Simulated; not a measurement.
**Molecular dynamics of CaHBr**

input.yaml

```yaml
crystal:
  lattice:
    - [7.1408675829, 0.0, 0.0]
    - [0.0, 7.1408675829, 0.0]
    - [0.0, 0.0, 7.3213327434]
  atoms:
    - { symbol: Ca, position: [-0.00236381, 0.22504923, 0.17820006] }
    - { symbol: Ca, position: [0.19332859, -0.01133311, 0.78029175] }
    - { symbol: H, position: [-0.02530947, -0.03183052, -0.02046402] }
    - { symbol: H, position: [0.19425955, 0.22506215, -0.06351296] }
    - { symbol: Br, position: [-0.07274525, 0.22542886, 0.60195986] }
    - { symbol: Br, position: [0.25924317, -0.02448145, 0.32845477] }
    - { symbol: Ca, position: [-0.00103287, 0.70705927, 0.21309209] }
    - { symbol: Ca, position: [0.20367069, 0.48099373, 0.77623133] }
    - { symbol: H, position: [-0.01745193, 0.54447579, -0.01547209] }
    - { symbol: H, position: [0.2140527, 0.71891247, -0.00824807] }
    - { symbol: Br, position: [-0.05220197, 0.75443225, 0.62415948] }
    - { symbol: Br, position: [0.22216442, 0.45005625, 0.38705135] }
    - { symbol: Ca, position: [0.46724533, 0.24534245, 0.09638482] }
    - { symbol: Ca, position: [0.72157271, -0.00448094, 0.88497928] }
    - { symbol: H, position: [0.45602072, -0.04103558, 0.00176453] }
    - { symbol: H, position: [0.75477127, 0.27360694, -0.00382469] }
    - { symbol: Br, position: [0.4822121, 0.22643781, 0.72954894] }
    - { symbol: Br, position: [0.65682679, 0.00258967, 0.31783537] }
    - { symbol: Ca, position: [0.50540119, 0.71420621, 0.1630015] }
    - { symbol: Ca, position: [0.74109701, 0.48281337, 0.82059688] }
    - { symbol: H, position: [0.48820532, 0.49127154, -0.02838783] }
    - { symbol: H, position: [0.75587579, 0.73719024, 0.01757623] }
    - { symbol: Br, position: [0.48825633, 0.7725727, 0.6723474] }
    - { symbol: Br, position: [0.72046095, 0.45228723, 0.33439634] }
basis:
  ecutwfc: 420.0
kpoints:
  mp_grid: { grid: [1, 1, 1] }
hamiltonian:
  xc: pbe
scf:
  occupations: { method: fermi_dirac, width: 0.05 }
  lower_state_search: "off"
md:
  timestep: 0.5
  n_steps: 400
  ensemble: nvt_langevin
  temperature: 1560.0
  initial_velocities: maxwell_boltzmann
  seed: 334938
  friction: 0.005
```

Launched with:

```bash
$ dft run input.yaml --threads 1 --pin off --max-ram 3072MiB --backend cpu --events-out ev --progress --plain --runs-dir out
```

It goes on from the last frame of an earlier run, with new velocities.

Output, in part (step lines):

```
md step     0: t =     0.00 fs  T =  1495.0 K  F+E_penalty+E_count = -36949.20728854 eV  E_kin = 4.637849 eV  (8 SCF iters)
md step     1: t =     0.50 fs  T =  1429.9 K  F+E_penalty+E_count = -36949.09546867 eV  E_kin = 4.435926 eV  (6 SCF iters)
md step     2: t =     1.00 fs  T =  1294.4 K  F+E_penalty+E_count = -36948.95884284 eV  E_kin = 4.015489 eV  (6 SCF iters)
md step     3: t =     1.50 fs  T =  1253.2 K  F+E_penalty+E_count = -36948.80172473 eV  E_kin = 3.887762 eV  (6 SCF iters)
md step     4: t =     2.00 fs  T =  1186.3 K  F+E_penalty+E_count = -36948.63147628 eV  E_kin = 3.680132 eV  (6 SCF iters)
md step     5: t =     2.50 fs  T =  1156.1 K  F+E_penalty+E_count = -36948.45292495 eV  E_kin = 3.586635 eV  (4 SCF iters)
md step     6: t =     3.00 fs  T =  1125.1 K  F+E_penalty+E_count = -36948.27108005 eV  E_kin = 3.490353 eV  (4 SCF iters)
md step     7: t =     3.50 fs  T =  1068.3 K  F+E_penalty+E_count = -36948.09340277 eV  E_kin = 3.314066 eV  (4 SCF iters)
[... lines left out ...]
md step   400: t =   200.00 fs  T =  1609.8 K  F+E_penalty+E_count = -36948.15384691 eV  E_kin = 4.993869 eV  (6 SCF iters)
```

The steps, from the saved trajectory:

```tsv
time (fs)	T (K)	potential energy less start (eV)
0.0	1495	0.000
6.5	847	1.594
13.0	1038	1.034
19.5	986	1.129
26.0	1086	1.415
32.5	1237	1.125
39.0	1324	0.887
45.5	1202	1.231
52.0	1097	1.562
58.5	1291	1.051
65.0	1351	0.584
71.5	1035	1.656
78.0	1546	0.170
84.5	1326	0.876
91.0	1291	1.173
97.5	1490	0.807
104.0	1482	0.622
110.5	1487	0.654
117.0	1467	0.931
123.5	1788	-0.002
130.0	1636	0.578
136.5	1504	0.919
143.0	1696	0.671
149.5	2008	-0.281
156.0	1538	0.692
162.5	1522	0.735
169.0	1680	0.282
175.5	1463	1.138
182.0	1331	0.759
188.5	1449	0.995
195.0	1546	1.460
```

The run went to its last step. A run of 0.2 ps of so small a system gives no equilibrium averages. Limits of this set-up: coarse k mesh.

Mean squared displacements from the first frame to the last, about the centre of mass: Ca 0.22 Å², H 0.30 Å², Br 0.25 Å².

Last frame:

```xyz
24
Lattice="7.1409 0.0000 0.0000 0.0000 7.1409 0.0000 0.0000 0.0000 7.3213" Properties=species:S:1:pos:R:3
Ca -0.036 1.687 1.301
Ca 1.913 -0.332 5.921
H 0.099 -0.324 -0.241
H 1.821 1.007 0.122
Br -0.110 1.807 4.535
Br 1.886 0.141 2.509
Ca 0.199 5.403 1.134
Ca 2.112 3.216 5.793
H 0.412 3.140 -0.015
H 1.827 5.021 -0.402
Br 0.058 5.000 4.480
Br 1.698 3.699 2.514
Ca 3.516 1.633 1.261
Ca 5.630 -0.153 6.073
H 3.942 -0.449 -0.171
H 5.512 1.765 0.166
Br 3.698 1.672 4.390
Br 5.494 -0.198 2.119
Ca 3.533 5.132 1.339
Ca 5.655 3.428 6.128
H 3.644 3.266 -0.279
H 5.154 5.143 0.061
Br 3.690 5.109 4.784
Br 5.571 3.340 2.196
```

Run time: 7.6 min on 1 thread of Intel(R) Xeon(R) Platinum 8488C (Sapphire Rapids) (shared host), peak memory 0.49 GiB.
